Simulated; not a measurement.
# PbSe: energies, forces and stress near the listed structure, part 2 of 2

A set of self-consistent runs on PbSe under random distortions, swapped elements, distortions that keep the symmetry, to map its energy surface near the listed cell.

DFT PBE, scalar-relativistic, plane waves, PAW.

## 6. Variant: ecutwfc 29.4 Ry

Contents of input.yaml:

```yaml
crystal:
  lattice:
    - [3.9134809099, 0.0, 0.0]
    - [0.0, 3.9134809099, 0.0]
    - [0.0, 0.0, 3.9134809099]
  atoms:
    - { symbol: Pb, position: [0.0, 0.0, 0.0] }
    - { symbol: Se, position: [0.5, 0.5, 0.5] }
basis:
  ecutwfc: "29.4 Ry"
kpoints:
  mp_grid: { grid: [12, 12, 12] }
hamiltonian:
  xc: pbe
scf:
  occupations: { method: gaussian, width: 0.1 }
output:
  forces: true
  eigenvalues: true
  stress: true
```

On the command line:

```
dft run input.yaml --threads 1 --pin off --max-ram 1331MiB --backend cpu --events-out ev --progress --plain --runs-dir out
```

What it wrote, cut to the lines that bear on the results:

```text
Warning: basis.ecutwfc = 400.00737781602356 eV is below the records' recommended 420 eV, and the density's cutoff is lower with it unless basis.ecutrho_ratio is high enough to keep the records' density cutoff: compare with a run at a higher cutoff
Warning: RAYON_NUM_THREADS=1 ignored (pool sized by the plan → 1); use --threads N
[...]
Pseudopotentials: kind: paw
Pseudopotential: Pb, paw, valence charge 14, recommended cutoff 420 eV (normal), Pb.paw
Pseudopotential: Se, paw, valence charge 16, recommended cutoff 420 eV (normal), Se.paw
Functional definition: PBE
[...]
Crystal: 2 atoms, lattice volume = 59.936 Å³
Basis set: ecut = 400.00737781602356 eV, 1045 PW (Γ), exchange–correlation on 54×54×54 points (8 copies of the dense FFT grid, shifted against one another)
Bands: 19, of which v1, the nominal top of the filled ones, is band 15 counted from 1 (14 counted from 0)
Symmetry: 48 space group operations
Space group: Pm-3m (ITA 221), of the structure as read, at distance tolerance 3.9e-5 Å
k-points: 84 of 1728
[...]
SCF iter   1: F=—  HF=-17376.069311 eV  |F-HF|=—  |Δ(HF+E_count)|=         —  Δρ=9.39e-4  dr2=1.21e-3  ethr=1.77e-3  ⟨swp⟩=6.0  Hψ=7467  notcnv=0
[...]
SCF iter   7: F=-17376.068496 eV  HF=-17376.068496 eV  |F-HF|=8.08e-10  |Δ(HF+E_count)|=   2.97e-8  Δρ=2.15e-6  dr2=1.71e-9  ethr=3.33e-10  ⟨swp⟩=4.7  Hψ=5585  notcnv=0
[...]
SCF converged after 7 iterations
Free energy (F): -17376.068496 eV
[...]
E sigma→0 (E₀):  -17376.066847 eV
Entropy (-TS):   -0.003298 eV (-1.649 meV/atom)
Fermi energy:    8.142096 eV
[...]
--- Forces (eV/Å), atoms counted from 1 ---
  atom   1  Pb     0.00000000     0.00000000     0.00000000
  atom   2  Se     0.00000000     0.00000000     0.00000000
[...]
--- Stress (GPa, compression-positive) ---
       -3.949314       0.000000       0.000000
        0.000000      -3.949314       0.000000
        0.000000       0.000000      -3.949314
  P = ⅓ Tr σ = -3.9493 GPa (-39.493 kbar)
--- Band table (eV; the first three rows and the last of 84) ---
  k-point 0: bands = ["-38.5178", "-38.5178", "-38.5178", "-38.5174", "-38.5174", "-8.8853", "-8.8853", "-8.7759", "-8.7759", "-8.7759", "-4.4828", "0.8307", "6.8704", "6.8704", "6.8704", "13.3503", "13.3503", "13.4978", "13.4978"]
[...]
```

It took 10 s on 1 thread of an x86-64 CPU, shared host; peak memory 0.4 GiB.

| run | ending | energy change | pressure (GPa) | gap (eV) | force (eV/Å) | cycles | time |
| --- | --- | --- | --- | --- | --- | --- | --- |
| step 5 | converged | 0 | -3.9 | 0.00 | 0.00 | 7 | 11 s |
| variant | converged | +0.2 meV/atom | -3.9 | 0.00 | 0.00 | 7 | 10 s |

Changing the cutoff leaves the energy as it was (+0.2 meV/atom).

## 7. A change within the space group

What differs from the listed cell: strain xx, yy, zz, yz, xz, xy = -1.6, -1.6, -1.6, +0.0, +0.0, +0.0 %.

Contents of input.yaml:

```yaml
crystal:
  lattice:
    - [3.7228646107, 0.0, 0.0]
    - [0.0, 3.7228646107, 0.0]
    - [0.0, 0.0, 3.7228646107]
  atoms:
    - { symbol: Pb, position: [0.0, 0.0, 0.0] }
    - { symbol: Se, position: [0.5, 0.5, 0.5] }
basis:
  ecutwfc: 420
kpoints:
  mp_grid: { grid: [12, 12, 12] }
hamiltonian:
  xc: pbe
scf:
  occupations: { method: gaussian, width: 0.1 }
output:
  forces: true
  stress: true
  eigenvalues: true
  populations: true
```

On the command line:

```
dft run input.yaml --threads 1 --pin off --max-ram 1331MiB --backend cpu --events-out ev --progress --plain --runs-dir out
```

What it wrote, cut to the lines that bear on the results:

```text
Warning: RAYON_NUM_THREADS=1 ignored (pool sized by the plan → 1); use --threads N
[...]
[... 4 set-up lines as earlier in the session ...]
[...]
Crystal: 2 atoms, lattice volume = 51.598 Å³
Basis set: ecut = 420 eV, 1021 PW (Γ), exchange–correlation on 50×50×50 points (8 copies of the dense FFT grid, shifted against one another)
Bands: 19, of which v1, the nominal top of the filled ones, is band 15 counted from 1 (14 counted from 0)
[... 1 set-up line as earlier in the session ...]
Space group: Pm-3m (ITA 221), of the structure as read, at distance tolerance 3.7e-5 Å
k-points: 84 of 1728
[...]
SCF iter   1: F=—  HF=-17376.126342 eV  |F-HF|=—  |Δ(HF+E_count)|=         —  Δρ=7.06e-4  dr2=2.13e-4  ethr=1.77e-3  ⟨swp⟩=5.9  Hψ=7679  notcnv=0
[...]
SCF converged after 6 iterations
Free energy (F): -17376.125638 eV
[...]
E sigma→0 (E₀):  -17376.122842 eV
Entropy (-TS):   -0.005591 eV (-2.796 meV/atom)
Fermi energy:    10.262533 eV
[...]
--- Forces (eV/Å), atoms counted from 1 ---
  atom   1  Pb    -0.00000000     0.00000000    -0.00000000
  atom   2  Se    -0.00000000    -0.00000000     0.00000000
[...]
--- Stress (GPa, compression-positive) ---
        2.563839       0.000000      -0.000000
        0.000000       2.563839       0.000000
        0.000000       0.000000       2.563839
  P = ⅓ Tr σ = 2.5638 GPa (25.638 kbar)
--- Band table (eV; the first three rows and the last of 84) ---
  k-point 0: bands = ["-36.5960", "-36.5960", "-36.5960", "-36.5955", "-36.5955", "-6.6735", "-6.6735", "-6.5000", "-6.5000", "-6.5000", "-3.2541", "3.3394", "8.6610", "8.6610", "8.6610", "15.3517", "15.3517", "16.6880", "16.6880"]
[...]
--- Löwdin populations: 2 sites ---
  site symbol       q [e]
     0     Pb     13.5618
     1     Se     16.3672
  spilling = 0.002367 (of n_electrons = 30.000000)
```

Wall time 11 s (1 thread of an x86-64 CPU, shared host); peak memory 0.38 GiB.

Site by site:

| atom | Löwdin electrons |
| --- | --- |
| Pb1 | 13.56 |
| Se2 | 16.37 |

## 8. Changed: mp_grid.grid [4, 4, 4], chi_scale 0.3

input.yaml, as its differences from that of step 7:

```diff
@@ -11,3 +11,3 @@
 kpoints:
-  mp_grid: { grid: [12, 12, 12] }
+  mp_grid: { grid: [4, 4, 4] }
 hamiltonian:
@@ -16,6 +16,6 @@
   occupations: { method: gaussian, width: 0.1 }
+  initial_density: { chi_scale: 0.3 }
 output:
   forces: true
+  eigenvalues: true
   stress: true
-  eigenvalues: true
-  populations: true
```

On the command line:

```
dft run input.yaml --threads 1 --pin off --max-ram 1331MiB --backend cpu --events-out ev --progress --plain --runs-dir out
```

What it wrote, cut to the lines that bear on the results:

```text
Warning: RAYON_NUM_THREADS=1 ignored (pool sized by the plan → 1); use --threads N
[...]
[... 4 set-up lines as earlier in the session ...]
[...]
Crystal: 2 atoms, lattice volume = 51.598 Å³
Basis set: ecut = 420 eV, 1021 PW (Γ), exchange–correlation on 50×50×50 points (8 copies of the dense FFT grid, shifted against one another)
Bands: 19, of which v1, the nominal top of the filled ones, is band 15 counted from 1 (14 counted from 0)
[... 2 set-up lines as earlier in the session ...]
k-points: 10 of 64
[...]
SCF iter   1: F=—  HF=-17376.143887 eV  |F-HF|=—  |Δ(HF+E_count)|=         —  Δρ=2.57e-2  dr2=3.37e-1  ethr=3.10e-3  ⟨swp⟩=6.5  Hψ=905  notcnv=0
[...]
SCF iter   7: F=-17376.021756 eV  HF=-17376.021756 eV  |F-HF|=3.75e-8  |Δ(HF+E_count)|=   2.15e-6  Δρ=1.14e-5  dr2=4.52e-8  ethr=3.33e-10  ⟨swp⟩=3.8  Hψ=983  notcnv=0
[...]
SCF converged after 7 iterations
Free energy (F): -17376.021756 eV
[...]
E sigma→0 (E₀):  -17376.018378 eV
Entropy (-TS):   -0.006757 eV (-3.378 meV/atom)
Fermi energy:    10.263538 eV
[...]
--- Forces (eV/Å), atoms counted from 1 ---
  atom   1  Pb    -0.00000000     0.00000000     0.00000000
  atom   2  Se     0.00000000    -0.00000000    -0.00000000
[...]
--- Stress (GPa, compression-positive) ---
        3.402118       0.000000       0.000000
       -0.000000       3.402118       0.000000
        0.000000       0.000000       3.402118
  P = ⅓ Tr σ = 3.4021 GPa (34.021 kbar)
--- Band table (eV; the first three rows and the last of 10) ---
  k-point 0: bands = ["-36.4856", "-36.4856", "-36.4856", "-36.4851", "-36.4851", "-6.7015", "-6.7015", "-6.5265", "-6.5265", "-6.5265", "-3.2088", "3.3475", "8.7008", "8.7008", "8.7008", "15.3676", "15.3676", "16.6955", "16.6955"]
[...]
```

Run time: 2.3 s. Hardware: 1 thread of an x86-64 CPU, shared host; peak memory 0.3 GiB.

| run | ending | energy change | pressure (GPa) | gap (eV) | force (eV/Å) | cycles | time |
| --- | --- | --- | --- | --- | --- | --- | --- |
| step 7 | converged | 0 | 2.6 | 0.00 | 0.00 | 6 | 11 s |
| variant | converged | +51.9 meV/atom | 3.4 | 0.00 | 0.00 | 7 | 2.3 s |

Changing the k-point mesh and start moves the energy by +51.9 meV/atom, and the pressure goes from 2.6 to 3.4 GPa. The energy is not variational in the mesh, so the sign tells nothing. Of the settings changed, the mesh is the one that moves energies this far. Cost: 7 SCF cycles against 6, 2.3 s against 11 s. The variant is not converged in its settings.

## 9. Random moves and strain, cell strained

What differs from the listed cell: strain xx, yy, zz, yz, xz, xy = -1.8, -0.9, -1.2, +0.0, +0.0, -0.1 %; atoms moved by 0.06 Å root mean square, at most 0.06 Å.

Contents of input.yaml:

```yaml
crystal:
  lattice:
    - [3.7155987125, -0.0037464788, 0.0007190212]
    - [-0.0037464788, 3.7495062376, -0.0009460805]
    - [0.0007190212, -0.0009460805, 3.7384181741]
  atoms:
    - { symbol: Pb, position: [-0.0120549995, -0.004864808, -0.0090769232] }
    - { symbol: Se, position: [0.5120549995, 0.504864808, 0.5090769232] }
basis:
  ecutwfc: 420
kpoints:
  mp_grid: { grid: [10, 10, 10] }
hamiltonian:
  xc: pbe
scf:
  occupations: { method: gaussian, width: 0.1 }
output:
  forces: true
  stress: true
  eigenvalues: true
```

On the command line:

```
dft run input.yaml --threads 1 --pin off --max-ram 1331MiB --backend cpu --events-out ev --progress --plain --runs-dir out
```

What it wrote, cut to the lines that bear on the results:

```text
Warning: RAYON_NUM_THREADS=1 ignored (pool sized by the plan → 1); use --threads N
[...]
[... 4 set-up lines as earlier in the session ...]
[...]
Crystal: 2 atoms, lattice volume = 52.082 Å³
Basis set: ecut = 420 eV, 1021 PW (Γ), exchange–correlation on 50×54×50 points (8 copies of the dense FFT grid, shifted against one another)
Bands: 19, of which v1, the nominal top of the filled ones, is band 15 counted from 1 (14 counted from 0)
Symmetry: 1 space group operations
Space group: P1 (ITA 1), of the structure as read, at distance tolerance 3.7e-5 Å
k-points: 504 of 1000 (time reversal used)
[...]
SCF iter   1: F=—  HF=-17376.138127 eV  |F-HF|=—  |Δ(HF+E_count)|=         —  Δρ=8.93e-4  dr2=4.58e-4  ethr=1.77e-3  ⟨swp⟩=5.7  Hψ=45348  notcnv=0
[...]
SCF iter   6: F=-17376.137358 eV  HF=-17376.137358 eV  |F-HF|=3.14e-8  |Δ(HF+E_count)|=   3.28e-9  Δρ=1.13e-5  dr2=5.43e-8  ethr=3.33e-10  ⟨swp⟩=4.9  Hψ=37409  notcnv=0
[...]
SCF converged after 6 iterations
Free energy (F): -17376.137358 eV
[...]
E sigma→0 (E₀):  -17376.135443 eV
Entropy (-TS):   -0.003829 eV (-1.915 meV/atom)
Fermi energy:    10.163492 eV
[...]
--- Forces (eV/Å), atoms counted from 1 ---
  atom   1  Pb    -0.04347866    -0.02114860    -0.03723345
  atom   2  Se     0.04349039     0.02115630     0.03724553
[...]
--- Stress (GPa, compression-positive) ---
        2.719089       0.059978       0.074700
        0.059978       2.015268       0.036590
        0.074700       0.036590       2.271094
  P = ⅓ Tr σ = 2.3352 GPa (23.352 kbar)
--- Band table (eV; the first three rows and the last of 504) ---
  k-point 0: bands = ["-36.7033", "-36.7029", "-36.7020", "-36.7009", "-36.7002", "-6.8237", "-6.8150", "-6.6512", "-6.6509", "-6.6503", "-3.3382", "3.1841", "8.4808", "8.5335", "8.6298", "15.0905", "15.1138", "16.4855", "16.5534"]
[...]
```

It took 76 s on 1 thread of an x86-64 CPU, shared host; peak memory 0.75 GiB.

## 10. All points side by side

The summary covers parts 1 to 2.

| step | case | energy (meV/atom) | pressure (GPa) | largest force (eV/Å) | gap on the mesh (eV) |
| --- | --- | --- | --- | --- | --- |
| 3 | substitution of an element, cell strained: Pb → Si | n/a | -6.6 | 0.00 | 0.00 |
| 4 | a change within the space group | +0.0 | 6.5 | 0.00 | 0.00 |
| 5 | a distortion that keeps the symmetry | -13.9 | -3.9 | 0.00 | 0.00 |
| 7 | a change within the space group | -41.7 | 2.6 | 0.00 | 0.00 |
| 9 | random moves and strain, cell strained | -48.0* | 2.3 | 0.06 | 0.00 |

Energies are counted from step 4, with the smearing taken to zero; a star marks another k mesh, which can shift energies by itself, so starred rows don't rank against the others. Other atoms or functionals have another zero of energy (n/a). A gap of 0.00 means none on the mesh at this level.

In words: Among the distorted cells of the listed formula and level the largest force, 0.06 eV/Å, comes in step 9, shared by 2 atoms. The pressure is 6.5 GPa in the smallest cell and -3.9 GPa in the largest; between them shape and moved atoms count too. The distorted cells of the listed formula and level show no gap on the mesh. Spin-orbit coupling is left out for Pb. Spin polarisation is off in the runs that give these values; a magnetic solution could lie lower.
